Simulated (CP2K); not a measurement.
**IBr (iodine monobromide): PBE/TZV2P-MOLOPT-PBE-GTH (core potential)**

Aim: the vertical singlet–triplet gap of IBr (iodine monobromide) at PBE/TZV2P-MOLOPT-PBE-GTH (core potential), from 2 runs. 

Program for the calculation: CP2K 2026.2.

11 further runs of the same task are left out: 5 that didn't finish, 6 set aside as unsound or not needed.

**Measured values to compare with.**

From NIST CCCBDB, for the gas: dipole moment 0.74 D.

How close the calculation comes is told below.

## Step 1: The structure to begin with

IBr: 2 atoms, total charge 0, spin state singlet. SMILES: `BrI`. The shape is that of a PBE0-D4/def2-TZVP optimisation.

Bond lengths: Br1–I2 2.464 Å.

## Step 2: A single-point energy at PBE/TZV2P-MOLOPT-PBE-GTH (core potential)

File gas.inp:

```
&GLOBAL
    PROJECT gas
    RUN_TYPE ENERGY
    PRINT_LEVEL MEDIUM
&END

&FORCE_EVAL
    METHOD QUICKSTEP
    &DFT
        BASIS_SET_FILE_NAME BASIS_MOLOPT_UZH
        POTENTIAL_FILE_NAME POTENTIAL_UZH
        &QS
            METHOD GPW
            EPS_DEFAULT 1.0E-10
        &END
        &MGRID
            CUTOFF 400
            REL_CUTOFF 50
            NGRIDS 4
        &END
        &POISSON
            PERIODIC NONE
            POISSON_SOLVER MULTIPOLE
        &END
        &SCF
            SCF_GUESS ATOMIC
            EPS_SCF 1.0E-06
            MAX_SCF 50
            &OT
                MINIMIZER DIIS
                PRECONDITIONER FULL_ALL
            &END
            &OUTER_SCF
                EPS_SCF 1.0E-06
                MAX_SCF 8
            &END
        &END
        &XC
            &XC_FUNCTIONAL PBE
            &END
        &END
        &PRINT
            &MOMENTS
                PERIODIC F
                REFERENCE COM
                MAX_MOMENT 1
            &END
            &MO_CUBES
                NLUMO 3
                NHOMO -1
                WRITE_CUBE F
            &END
            &HIRSHFELD OFF
            &END
        &END
    &END
    &SUBSYS
        &CELL
            ABC 7 7 9.5
            PERIODIC NONE
        &END
        &COORD
            Br     0.000000     0.000000    -0.002890
            I      0.000000     0.000000     2.460860
        &END
        &TOPOLOGY
            &CENTER_COORDINATES
            &END
        &END
        &KIND Br
            BASIS_SET TZV2P-MOLOPT-PBE-GTH-q7
            POTENTIAL GTH-PBE-q7
        &END
        &KIND I
            BASIS_SET TZV2P-MOLOPT-PBE-GTH-q7
            POTENTIAL GTH-PBE-q7
        &END
    &END
&END
```

Launch:

```console
$ OMP_NUM_THREADS=1 cp2k.psmp -i gas.inp -o gas.out
```

Output:

```text
CP2K| version string:                                       CP2K version 2026.2
[...]
 GLOBAL| Method name                                                        CP2K
[...]
 GLOBAL| Run type                                                         ENERGY
[...]
 DFT| Spin restricted Kohn-Sham (RKS) calculation                            RKS
 DFT| Multiplicity                                                             1
[...]
 DFT| Charge                                                                   0
[...]
 FUNCTIONAL| PBE:
 QS| Method:                                                                 GPW
[...]
 QS| Density cutoff [a.u.]:                                                200.0
[...]
 QS| Relative density cutoff [a.u.]:                                        25.0
[...]
                             - Atoms:                                          2
[...]
                             - Spherical basis functions:                     58
[...]
 Number of electrons:                                                         14
[...]
     1 OT DIIS     0.15E+00    0.6     0.07040167       -24.6977202999 -2.47E+01
[...]
    12 OT DIIS     0.15E+00    0.7     0.00000060       -24.8716646619 -1.29E-11
  *** SCF run converged in    12 steps ***
[...]
  Overlap energy of the core charge distribution:               0.00000000597016
  Self energy of the core charge distribution:                -52.30427168357129
  Core Hamiltonian energy:                                     11.08891329691725
  Hartree energy:                                              21.16668563316490
  Exchange-correlation energy:                                 -4.82299191441235
  Total energy:                                               -24.87166466193133
[...]
                     Mulliken Population Analysis
 #  Atom  Element  Kind  Atomic population                           Net charge
       1     Br       1          7.153196                             -0.153196
       2     I        2          6.846804                              0.153196
 # Total charge                             14.000000                  0.000000
[...]
  Dipole moment [Debye]
    X=  0.1150754E-05 Y= -0.4059768E-06 Z=  0.5593942E+00  Total=      0.5593942
[...]
 HOMO - LUMO gap [eV] :    2.028334
 ENERGY| Total FORCE_EVAL ( QS ) energy [hartree]            -24.871664661931327
[...]
```

Wall time 9.6 s (1 thread of Arm Neoverse V1, shared host); peak memory 0.47 GiB.

## Step 3: The triplet at the same level

File calc.inp:

```
&GLOBAL
 PROJECT_NAME calc
 RUN_TYPE ENERGY
 PRINT_LEVEL MEDIUM
&END GLOBAL

&FORCE_EVAL
 METHOD QS
 &DFT
  BASIS_SET_FILE_NAME BASIS_MOLOPT_UZH
  POTENTIAL_FILE_NAME POTENTIAL_UZH
  MULTIPLICITY 3
  UKS T
  &QS
   METHOD GPW
   EPS_DEFAULT 1.0E-10
  &END QS
  &MGRID
   CUTOFF 400
   REL_CUTOFF 50
   NGRIDS 4
  &END MGRID
  &POISSON
   PERIODIC NONE
   POISSON_SOLVER MULTIPOLE
  &END POISSON
  &SCF
   SCF_GUESS ATOMIC
   EPS_SCF 1.0E-06
   MAX_SCF 40
   &OT
    MINIMIZER CG
    PRECONDITIONER FULL_SINGLE_INVERSE
    LINESEARCH 3PNT
   &END OT
   &OUTER_SCF
    EPS_SCF 1.0E-06
    MAX_SCF 10
   &END OUTER_SCF
  &END SCF
  &XC
   &XC_FUNCTIONAL PBE
   &END XC_FUNCTIONAL
  &END XC
  &PRINT
   &MOMENTS
    PERIODIC F
    REFERENCE COM
    MAX_MOMENT 1
   &END MOMENTS
   &MO_CUBES
    NLUMO 3
    NHOMO -1
    WRITE_CUBE F
   &END MO_CUBES
   &HIRSHFELD OFF
   &END HIRSHFELD
  &END PRINT
 &END DFT
 &SUBSYS
  &CELL
   ABC 7 7 9.5
   PERIODIC NONE
  &END CELL
  &COORD
   UNIT bohr
   Br     0.0000000     0.0000000    -0.0054613
   I      0.0000000     0.0000000     4.6503514
  &END COORD
  &TOPOLOGY
   &CENTER_COORDINATES
   &END CENTER_COORDINATES
  &END TOPOLOGY
  &KIND Br
   BASIS_SET TZV2P-MOLOPT-PBE-GTH-q7
   POTENTIAL GTH-PBE-q7
  &END KIND
  &KIND I
   BASIS_SET TZV2P-MOLOPT-PBE-GTH-q7
   POTENTIAL GTH-PBE-q7
  &END KIND
 &END SUBSYS
&END FORCE_EVAL
```

Launch:

```console
$ OMP_NUM_THREADS=1 cp2k.psmp -i calc.inp -o calc.out
```

Output:

```text
CP2K| version string:                                       CP2K version 2026.2
[...]
 GLOBAL| Method name                                                        CP2K
[...]
 GLOBAL| Run type                                                         ENERGY
[...]
 DFT| Spin unrestricted (spin-polarized) Kohn-Sham calculation               UKS
 DFT| Multiplicity                                                             3
[...]
 DFT| Charge                                                                   0
[...]
 FUNCTIONAL| PBE:
 QS| Method:                                                                 GPW
[...]
 QS| Density cutoff [a.u.]:                                                200.0
[...]
 QS| Relative density cutoff [a.u.]:                                        25.0
[...]
                             - Atoms:                                          2
[...]
                             - Spherical basis functions:                     58
[...]
 Number of electrons:                                                          8
[...]
     1 OT CG       0.64E-01    1.0     0.03908176       -24.6104229900 -2.46E+01
[...]
    18 OT CG       0.16E+00    1.1     0.00000093       -24.8058492169 -1.80E-10
  *** SCF run converged in    18 steps ***
[...]
  Overlap energy of the core charge distribution:               0.00000000597016
  Self energy of the core charge distribution:                -52.30427168357129
  Core Hamiltonian energy:                                     11.23024620264000
  Hartree energy:                                              21.10570638279316
  Exchange-correlation energy:                                 -4.83753012473560
  Total energy:                                               -24.80584921690357
[...]
                     Mulliken Population Analysis
 #  Atom  Element  Kind  Atomic population (alpha,beta) Net charge  Spin moment
       1     Br       1         3.967418     3.176405    -0.143824     0.791013
       2     I        2         4.032582     2.823595     0.143824     1.208987
 # Total charge and spin        8.000000     6.000000     0.000000     2.000000
[...]
  Dipole moment [Debye]
    X=  0.9714719E-05 Y= -0.4632091E-05 Z=  0.6441020E+00  Total=      0.6441020
[...]
 HOMO - LUMO gap [eV] :    0.093278
 ENERGY| Total FORCE_EVAL ( QS ) energy [hartree]            -24.805849216903567
[...]
```

Run time: 2.2 min. Hardware: 1 thread of Arm Neoverse V1, shared host; peak memory 0.58 GiB.

## Step 4: Summary of results

At PBE/TZV2P-MOLOPT-PBE-GTH (core potential):

| quantity | value |
| --- | --- |
| singlet: total energy | -24.87166 Eh |
| singlet: dipole moment | 0.56 D |
| singlet: HOMO energy | -6.25 eV |
| singlet: LUMO energy | -4.22 eV |
| singlet: HOMO–LUMO gap | 2.03 eV |
| triplet: total energy | -24.80585 Eh |
| triplet: dipole moment | 0.64 D |
| triplet: HOMO energy (highest over α and β) | -4.44 eV |
| triplet: ⟨S²⟩ | 2.003 |
| vertical energy of the triplet above the singlet | 1.791 eV |

**Reading.** At this shape the triplet lies 1.79 eV (41 kcal/mol) above the singlet. At PBE/TZV2P-MOLOPT-PBE-GTH: The measured dipole moment is 0.74 D (NIST CCCBDB); the computed value is 0.18 D (24 %) too low.
